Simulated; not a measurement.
# RbH4CN3: field gradients as cell or settings change, part 3 of 4

More tests of how the quadrupolar parameters of RbH4CN3 respond to changes of cell, atoms or settings. The cell is a COD entry. Its positions were relaxed in an earlier run. Planned: a check of algorithm with beta with accuracy; a check of chi_scale; a check of grid with total_charge; x and y stretched by -2 %, ions relaxed.

DFT, PBE, plane-wave PAW, default files, scalar-relativistic, as far as a step names no other. Earlier steps stand in the parts before.

## (4) A check on settings: kpoints.mp_grid.grid = [2, 2, 2], total_charge = -1

The input, input.yaml:

```yaml
crystal:
  lattice:
    - [6.93699, 0.0, 0.0]
    - [0.0, 7.00094, 0.0]
    - [0.0, 0.0, 7.50868]
  atoms:
    - { symbol: Rb, position: [0.0276572578, 0.25, 0.5751124561] }
    - { symbol: Rb, position: [0.4723427422, 0.75, 0.0751124561] }
    - { symbol: Rb, position: [0.5276572578, 0.25, 0.9248875439] }
    - { symbol: Rb, position: [0.9723427422, 0.75, 0.4248875439] }
    - { symbol: H, position: [0.4474043811, 0.1252876502, 0.5614746329] }
    - { symbol: H, position: [0.0525956189, 0.8747123498, 0.0614746329] }
    - { symbol: H, position: [0.9474043811, 0.3747123498, 0.9385253671] }
    - { symbol: H, position: [0.5525956189, 0.6252876502, 0.4385253671] }
    - { symbol: H, position: [0.5525956189, 0.8747123498, 0.4385253671] }
    - { symbol: H, position: [0.9474043811, 0.1252876502, 0.9385253671] }
    - { symbol: H, position: [0.0525956189, 0.6252876502, 0.0614746329] }
    - { symbol: H, position: [0.4474043811, 0.3747123498, 0.5614746329] }
    - { symbol: H, position: [0.7954807924, 0.0943116699, 0.2208411109] }
    - { symbol: H, position: [0.7045192076, 0.9056883301, 0.7208411109] }
    - { symbol: H, position: [0.2954807924, 0.4056883301, 0.2791588891] }
    - { symbol: H, position: [0.2045192076, 0.5943116699, 0.7791588891] }
    - { symbol: H, position: [0.2045192076, 0.9056883301, 0.7791588891] }
    - { symbol: H, position: [0.2954807924, 0.0943116699, 0.2791588891] }
    - { symbol: H, position: [0.7045192076, 0.5943116699, 0.7208411109] }
    - { symbol: H, position: [0.7954807924, 0.4056883301, 0.2208411109] }
    - { symbol: C, position: [0.3603948005, 0.75, 0.6219724577] }
    - { symbol: C, position: [0.1396051995, 0.25, 0.1219724577] }
    - { symbol: C, position: [0.8603948005, 0.75, 0.8780275423] }
    - { symbol: C, position: [0.6396051995, 0.25, 0.3780275423] }
    - { symbol: "N", position: [0.5138489021, 0.25, 0.5207559232] }
    - { symbol: "N", position: [0.9861510979, 0.75, 0.0207559232] }
    - { symbol: "N", position: [0.0138489021, 0.25, 0.9792440768] }
    - { symbol: "N", position: [0.4861510979, 0.75, 0.4792440768] }
    - { symbol: "N", position: [0.3043560665, 0.5765671609, 0.6798387787] }
    - { symbol: "N", position: [0.1956439335, 0.4234328391, 0.1798387787] }
    - { symbol: "N", position: [0.8043560665, 0.9234328391, 0.8201612213] }
    - { symbol: "N", position: [0.6956439335, 0.0765671609, 0.3201612213] }
    - { symbol: "N", position: [0.6956439335, 0.4234328391, 0.3201612213] }
    - { symbol: "N", position: [0.8043560665, 0.5765671609, 0.8201612213] }
    - { symbol: "N", position: [0.1956439335, 0.0765671609, 0.1798387787] }
    - { symbol: "N", position: [0.3043560665, 0.9234328391, 0.6798387787] }
kpoints:
  mp_grid: { grid: [2, 2, 2] }
scf:
  occupations: { method: fermi_dirac, width: 0.02 }
hamiltonian:
  xc: pbe
  pseudopotentials: { kind: paw }
output:
  forces: true
  stress: true
  populations: true
  efg:
    quadrupole_moments_barn: { Rb: 0.1335, H: 0.00285783, "N": 0.02044 }
    contact_densities: true
total_charge: -1
```

Started as:

```bash
dft run input.yaml --threads 1 --pin off --max-ram 3072MiB --backend cpu --events-out ev --progress --plain --runs-dir out
```

Output:

```text
Warning: RAYON_NUM_THREADS=1 ignored (pool sized by the plan → 1); use --threads N
Rb: output.efg is read without spin–orbit coupling, which moves field gradients at and beside such atoms by some per cent and up to a factor of two; PAW files take it under magnetization.noncollinear and magnetization.spin_orbit
Engine: dft, aarch64-unknown-linux-gnu
Pseudopotentials: kind: paw
Pseudopotential: Rb, paw, valence charge 9, recommended cutoff 420 eV (normal), Rb.paw
Pseudopotential: H, paw, valence charge 1, recommended cutoff 420 eV (normal), H.paw
Pseudopotential: C, paw, valence charge 4, recommended cutoff 420 eV (normal), C.paw
Pseudopotential: N, paw, valence charge 5, recommended cutoff 420 eV (normal), N.paw
Functional definition: PBE
  parameter kappa = 0.804
  parameter beta = 0.06672455060314922
  exchange = pbe_x(kappa = kappa, mu = beta*pi^2/3)
  correlation = pbe_c(beta = beta)
Crystal: 36 atoms, lattice volume = 364.662 Å³
Basis set: ecut = 420 eV, 7121 PW (Γ), exchange–correlation on 96×96×108 points (8 copies of the dense FFT grid, shifted against one another)
Bands: 101, of which v1, the nominal top of the filled ones, is band 65 counted from 1 (64 counted from 0)
Symmetry: 8 space group operations
Space group: Pnma (ITA 62), of the structure as read, at distance tolerance 7.1e-5 Å
k-points: 8
Non-local potential: Rb, projectors of the file, l = 0: 3, l = 1: 2, l = 2: 2
Non-local potential: H, projectors of the file, l = 0: 2, l = 1: 1
Non-local potential: C, projectors of the file, l = 0: 2, l = 1: 2, l = 2: 1
Non-local potential: N, projectors of the file, l = 0: 2, l = 1: 2, l = 2: 1
PAW form: soft (Blöchl's): semilocal exchange-correlation on the pseudo side does not see the compensation charge
PAW one-centre angular grid: Rb, 110 points (default); XC on 64 Gauss nodes
PAW one-centre angular grid: H, 110 points (default); XC on 64 Gauss nodes
PAW one-centre angular grid: C, 110 points (default); XC on 64 Gauss nodes
PAW one-centre angular grid: N, 110 points (default); XC on 64 Gauss nodes
Initial density: superposition of atomic densities (neutral atoms scaled as one to the charged cell's electrons: chi_scale 0, normalization atom), corrected by the library's trained network
Initial wavefunctions: pseudopotential atomic-orbital guess
Functional: x = pbe(κ = 0.804, μ = 0.2195149727645171), c = pbe(β = 0.06672455060314922)
SCF iter   1: F=—  HF=-18938.232377 eV  |F-HF|=—  |Δ(HF+E_count)|=         —  Δρ=1.29e-2  dr2=8.68e-1  ethr=1.77e-3  ⟨swp⟩=6.0  Hψ=3753  notcnv=0  defer=127
preconditioner: auto → LDOS  [insulator: Δε(μ)=0.125 eV  Ē_g=14.600 eV  σ=0.020 eV  W_gap=0.70  n_scr=80 (ndim 8)  ℏωp=20.7 eV  f_vac=0.018  D(μ)=9.45/eV (n_scr^D=64)  ε∞_Penn≈3.0  β→1.0]
SCF iter   2: F=—  HF=-18938.087627 eV  |F-HF|=—  |Δ(HF+E_count)|=   1.45e-1  Δρ=1.21e-2  dr2=4.08e-1  ethr=6.73e-4  ⟨swp⟩=2.1  Hψ=1466  notcnv=0  defer=246
SCF iter   3: F=—  HF=-18937.991919 eV  |F-HF|=—  |Δ(HF+E_count)|=   9.57e-2  Δρ=2.52e-3  dr2=5.46e-2  ethr=3.16e-4  ⟨swp⟩=2.0  Hψ=1092  notcnv=0  defer=246
SCF iter   4: F=—  HF=-18937.987916 eV  |F-HF|=—  |Δ(HF+E_count)|=   4.00e-3  Δρ=1.90e-3  dr2=2.19e-2  ethr=4.23e-5  ⟨swp⟩=2.6  Hψ=966  notcnv=0  defer=246
SCF iter   5: F=—  HF=-18937.987186 eV  |F-HF|=—  |Δ(HF+E_count)|=   7.30e-4  Δρ=1.17e-3  dr2=6.55e-3  ethr=1.70e-5  ⟨swp⟩=2.0  Hψ=919  notcnv=0  defer=246
SCF iter   6: F=—  HF=-18937.986513 eV  |F-HF|=—  |Δ(HF+E_count)|=   6.73e-4  Δρ=5.72e-4  dr2=9.88e-4  ethr=5.08e-6  ⟨swp⟩=2.0  Hψ=1059  notcnv=0  defer=246
SCF iter   7: F=—  HF=-18937.986328 eV  |F-HF|=—  |Δ(HF+E_count)|=   1.85e-4  Δρ=1.72e-4  dr2=9.06e-5  ethr=7.66e-7  ⟨swp⟩=2.0  Hψ=1005  notcnv=0  defer=246
SCF iter   8: F=—  HF=-18937.986929 eV  |F-HF|=—  |Δ(HF+E_count)|=   6.01e-4  Δρ=5.35e-5  dr2=1.26e-5  ethr=7.02e-8  ⟨swp⟩=2.0  Hψ=1157  notcnv=0  defer=246
SCF iter   9: F=—  HF=-18937.986929 eV  |F-HF|=—  |Δ(HF+E_count)|=   4.32e-7  Δρ=1.66e-5  dr2=1.08e-6  ethr=9.79e-9  ⟨swp⟩=2.2  Hψ=1063  notcnv=0  defer=246
SCF iter  10: F=-18937.986930 eV  HF=-18937.986930 eV  |F-HF|=3.59e-8  |Δ(HF+E_count)|=   6.25e-7  Δρ=4.40e-6  dr2=8.89e-8  ethr=7.75e-11  ⟨swp⟩=13.2  Hψ=5756  notcnv=0
SCF 1 converged in 10 iterations: F = -18937.986930 eV  dr2 = 8.89e-8
SCF converged after 10 iterations
Free energy (F): -18937.986930 eV
Harris-Foulkes:  -18937.986930 eV  (|F-HF|=3.59e-8)
Internal energy: -18937.975390 eV  (E = F + TS)
E sigma→0 (E₀):  -18937.981160 eV
Entropy (-TS):   -0.011540 eV (-0.321 meV/atom)
Fermi energy:    7.969543 eV
--- Per-component energies (eV) ---
[... 15 lines left out ...]
--- Forces (eV/Å), atoms counted from 1 ---
  atom   1  Rb    -0.07124141    -0.00000000    -0.06108772
  atom   2  Rb     0.07124141     0.00000000    -0.06108772
  atom   3  Rb    -0.07124141    -0.00000000     0.06108772
  atom   4  Rb     0.07124141    -0.00000000     0.06108772
  atom   5  H     -0.02415907     0.02224972    -0.01135461
  atom   6  H      0.02415907    -0.02224972    -0.01135461
  atom   7  H     -0.02415907    -0.02224972     0.01135461
  atom   8  H      0.02415907     0.02224972     0.01135461
  atom   9  H      0.02415907    -0.02224972     0.01135461
  atom  10  H     -0.02415907     0.02224972     0.01135461
  atom  11  H      0.02415907     0.02224972    -0.01135461
  atom  12  H     -0.02415907    -0.02224972    -0.01135461
  atom  13  H      0.00384086    -0.02511532     0.00295031
  atom  14  H     -0.00384086     0.02511532     0.00295031
  atom  15  H      0.00384086     0.02511532    -0.00295031
  atom  16  H     -0.00384086    -0.02511532    -0.00295031
  atom  17  H     -0.00384086     0.02511532    -0.00295031
  atom  18  H      0.00384086    -0.02511532    -0.00295031
  atom  19  H     -0.00384086    -0.02511532     0.00295031
  atom  20  H      0.00384086     0.02511532     0.00295031
  atom  21  C      0.00544884    -0.00000000     0.03554973
  atom  22  C     -0.00544884    -0.00000000     0.03554973
  atom  23  C      0.00544884     0.00000000    -0.03554973
  atom  24  C     -0.00544884    -0.00000000    -0.03554973
  atom  25  N     -0.05878902     0.00000000     0.13795968
  atom  26  N      0.05878902    -0.00000000     0.13795968
  atom  27  N     -0.05878902     0.00000000    -0.13795968
  atom  28  N      0.05878902    -0.00000000    -0.13795968
  atom  29  N     -0.02467213    -0.17629378    -0.00788250
  atom  30  N      0.02467213     0.17629378    -0.00788250
  atom  31  N     -0.02467213     0.17629378     0.00788250
  atom  32  N      0.02467213    -0.17629378     0.00788250
  atom  33  N      0.02467213     0.17629378     0.00788250
  atom  34  N     -0.02467213    -0.17629378     0.00788250
  atom  35  N      0.02467213    -0.17629378    -0.00788250
  atom  36  N     -0.02467213     0.17629378    -0.00788250
  max |Σ_I F_I| component: 5.55e-17 eV/Å
--- Stress (GPa, compression-positive) ---
        1.291914       0.000000      -0.000000
        0.000000       2.249224      -0.000000
       -0.000000      -0.000000       1.536078
  P = ⅓ Tr σ = 1.6924 GPa (16.924 kbar)
--- PAW observables at the nuclei: V_zz in 10²¹ V/m², potentials from the cell's mean, atoms counted from 1 ---
  atom   1  Rb V_zz =    -1.578110   η = 0.6713   by run symmetry: allowed   C_q = -5.0942 MHz
            electrostatic potential = -5303.668432 V   contact ρ = 361975.824118 e/Å³
  atom   2  Rb V_zz =    -1.578110   η = 0.6713   by run symmetry: allowed   C_q = -5.0942 MHz
            electrostatic potential = -5303.668432 V   contact ρ = 361975.824118 e/Å³
  atom   3  Rb V_zz =    -1.578110   η = 0.6713   by run symmetry: allowed   C_q = -5.0942 MHz
            electrostatic potential = -5303.668432 V   contact ρ = 361975.824118 e/Å³
  atom   4  Rb V_zz =    -1.578110   η = 0.6713   by run symmetry: allowed   C_q = -5.0942 MHz
            electrostatic potential = -5303.668432 V   contact ρ = 361975.824118 e/Å³
  atom   5  H  V_zz =    +2.771332   η = 0.2118   by run symmetry: allowed   C_q = +0.1915 MHz
            electrostatic potential = -37.459916 V   contact ρ = 2.996417 e/Å³
  atom   6  H  V_zz =    +2.771332   η = 0.2118   by run symmetry: allowed   C_q = +0.1915 MHz
            electrostatic potential = -37.459916 V   contact ρ = 2.996417 e/Å³
  atom   7  H  V_zz =    +2.771332   η = 0.2118   by run symmetry: allowed   C_q = +0.1915 MHz
            electrostatic potential = -37.459916 V   contact ρ = 2.996417 e/Å³
  atom   8  H  V_zz =    +2.771332   η = 0.2118   by run symmetry: allowed   C_q = +0.1915 MHz
            electrostatic potential = -37.459916 V   contact ρ = 2.996417 e/Å³
  atom   9  H  V_zz =    +2.771332   η = 0.2118   by run symmetry: allowed   C_q = +0.1915 MHz
            electrostatic potential = -37.459916 V   contact ρ = 2.996417 e/Å³
  atom  10  H  V_zz =    +2.771332   η = 0.2118   by run symmetry: allowed   C_q = +0.1915 MHz
            electrostatic potential = -37.459916 V   contact ρ = 2.996417 e/Å³
  atom  11  H  V_zz =    +2.771332   η = 0.2118   by run symmetry: allowed   C_q = +0.1915 MHz
            electrostatic potential = -37.459916 V   contact ρ = 2.996417 e/Å³
  atom  12  H  V_zz =    +2.771332   η = 0.2118   by run symmetry: allowed   C_q = +0.1915 MHz
            electrostatic potential = -37.459916 V   contact ρ = 2.996417 e/Å³
  atom  13  H  V_zz =    +3.527016   η = 0.0962   by run symmetry: allowed   C_q = +0.2437 MHz
            electrostatic potential = -38.411726 V   contact ρ = 3.223019 e/Å³
  atom  14  H  V_zz =    +3.527016   η = 0.0962   by run symmetry: allowed   C_q = +0.2437 MHz
            electrostatic potential = -38.411726 V   contact ρ = 3.223019 e/Å³
  atom  15  H  V_zz =    +3.527016   η = 0.0962   by run symmetry: allowed   C_q = +0.2437 MHz
            electrostatic potential = -38.411726 V   contact ρ = 3.223019 e/Å³
  atom  16  H  V_zz =    +3.527016   η = 0.0962   by run symmetry: allowed   C_q = +0.2437 MHz
            electrostatic potential = -38.411726 V   contact ρ = 3.223019 e/Å³
  atom  17  H  V_zz =    +3.527016   η = 0.0962   by run symmetry: allowed   C_q = +0.2437 MHz
            electrostatic potential = -38.411726 V   contact ρ = 3.223019 e/Å³
  atom  18  H  V_zz =    +3.527016   η = 0.0962   by run symmetry: allowed   C_q = +0.2437 MHz
            electrostatic potential = -38.411726 V   contact ρ = 3.223019 e/Å³
  atom  19  H  V_zz =    +3.527016   η = 0.0962   by run symmetry: allowed   C_q = +0.2437 MHz
            electrostatic potential = -38.411726 V   contact ρ = 3.223019 e/Å³
  atom  20  H  V_zz =    +3.527016   η = 0.0962   by run symmetry: allowed   C_q = +0.2437 MHz
            electrostatic potential = -38.411726 V   contact ρ = 3.223019 e/Å³
  atom  21  C  V_zz =    +1.624671   η = 0.8594   by run symmetry: allowed
            electrostatic potential = -409.629763 V   contact ρ = 867.033673 e/Å³
  atom  22  C  V_zz =    +1.624671   η = 0.8594   by run symmetry: allowed
            electrostatic potential = -409.629763 V   contact ρ = 867.033673 e/Å³
  atom  23  C  V_zz =    +1.624671   η = 0.8594   by run symmetry: allowed
            electrostatic potential = -409.629763 V   contact ρ = 867.033673 e/Å³
  atom  24  C  V_zz =    +1.624671   η = 0.8594   by run symmetry: allowed
            electrostatic potential = -409.629763 V   contact ρ = 867.033673 e/Å³
  atom  25  N  V_zz =    -7.520440   η = 0.3088   by run symmetry: allowed   C_q = -3.7169 MHz
            electrostatic potential = -510.373797 V   contact ρ = 1411.005849 e/Å³
  atom  26  N  V_zz =    -7.520440   η = 0.3088   by run symmetry: allowed   C_q = -3.7169 MHz
            electrostatic potential = -510.373797 V   contact ρ = 1411.005849 e/Å³
  atom  27  N  V_zz =    -7.520440   η = 0.3088   by run symmetry: allowed   C_q = -3.7169 MHz
            electrostatic potential = -510.373797 V   contact ρ = 1411.005849 e/Å³
  atom  28  N  V_zz =    -7.520440   η = 0.3088   by run symmetry: allowed   C_q = -3.7169 MHz
            electrostatic potential = -510.373797 V   contact ρ = 1411.005849 e/Å³
  atom  29  N  V_zz =    +5.844516   η = 0.0926   by run symmetry: allowed   C_q = +2.8886 MHz
            electrostatic potential = -511.535555 V   contact ρ = 1413.761948 e/Å³
  atom  30  N  V_zz =    +5.844516   η = 0.0926   by run symmetry: allowed   C_q = +2.8886 MHz
            electrostatic potential = -511.535555 V   contact ρ = 1413.761948 e/Å³
  atom  31  N  V_zz =    +5.844516   η = 0.0926   by run symmetry: allowed   C_q = +2.8886 MHz
            electrostatic potential = -511.535555 V   contact ρ = 1413.761948 e/Å³
  atom  32  N  V_zz =    +5.844516   η = 0.0926   by run symmetry: allowed   C_q = +2.8886 MHz
            electrostatic potential = -511.535555 V   contact ρ = 1413.761948 e/Å³
  atom  33  N  V_zz =    +5.844516   η = 0.0926   by run symmetry: allowed   C_q = +2.8886 MHz
            electrostatic potential = -511.535555 V   contact ρ = 1413.761948 e/Å³
  atom  34  N  V_zz =    +5.844516   η = 0.0926   by run symmetry: allowed   C_q = +2.8886 MHz
            electrostatic potential = -511.535555 V   contact ρ = 1413.761948 e/Å³
  atom  35  N  V_zz =    +5.844516   η = 0.0926   by run symmetry: allowed   C_q = +2.8886 MHz
            electrostatic potential = -511.535555 V   contact ρ = 1413.761948 e/Å³
  atom  36  N  V_zz =    +5.844516   η = 0.0926   by run symmetry: allowed   C_q = +2.8886 MHz
            electrostatic potential = -511.535555 V   contact ρ = 1413.761948 e/Å³
--- Band table (eV; the first three rows and the last of 8) ---
[... 4 lines left out ...]
--- Löwdin populations: 36 sites ---
  site symbol       q [e]
     0     Rb      8.2564
     1     Rb      8.2564
     2     Rb      8.2564
     3     Rb      8.2564
     4      H      0.7285
     5      H      0.7285
     6      H      0.7285
     7      H      0.7285
     8      H      0.7285
     9      H      0.7285
    10      H      0.7285
    11      H      0.7285
    12      H      0.7516
    13      H      0.7516
    14      H      0.7516
    15      H      0.7516
    16      H      0.7516
    17      H      0.7516
    18      H      0.7516
    19      H      0.7516
    20      C      3.7053
    21      C      3.7053
    22      C      3.7053
    23      C      3.7053
    24      N      5.5605
    25      N      5.5605
    26      N      5.5605
    27      N      5.5605
    28      N      5.7195
    29      N      5.7195
    30      N      5.7195
    31      N      5.7195
    32      N      5.7195
    33      N      5.7195
    34      N      5.7195
    35      N      5.7195
  spilling = 0.010190 (of n_electrons = 129.000000)
```

Run time: 31 s. Hardware: 1 thread of an Arm CPU, shared host; peak memory 0.78 GiB.

The run ends with no gap over 0.1 eV on the mesh, largest force 0.178 eV/Å, pressure 1.7 GPa. The extra charge sits in the bands of this small cell, so the Fermi level lies in a band.

Against step 1 (V_zz in 10²¹ V/m²):

| site | atoms | V_zz, PBE relaxed | V_zz, new settings | η, PBE relaxed | η, new settings |
| --- | --- | --- | --- | --- | --- |
| Rb | 1, 2, 3, … | -1.61 | -1.58 | 0.40 | 0.67 |
| H5 | 5, 6, 7, … | 2.78 | 2.77 | 0.20 | 0.21 |
| H13 | 13, 14, 15, … | 3.54 | 3.53 | 0.09 | 0.10 |
| C | 21, 22, 23, … | 2.56 | 1.62 | 0.54 | 0.86 |
| N25 | 25, 26, 27, … | -7.47 | -7.52 | 0.34 | 0.31 |
| N29 | 29, 30, 31, … | 5.90 | 5.84 | 0.06 | 0.09 |

The sizes of the gradients above 0.15 moved by 0.9 % in the median, 37 % at the site that moves most (small gradients counted from 0.15; C, 2.56 to 1.62). 

(Continued in part 4 of 4.)
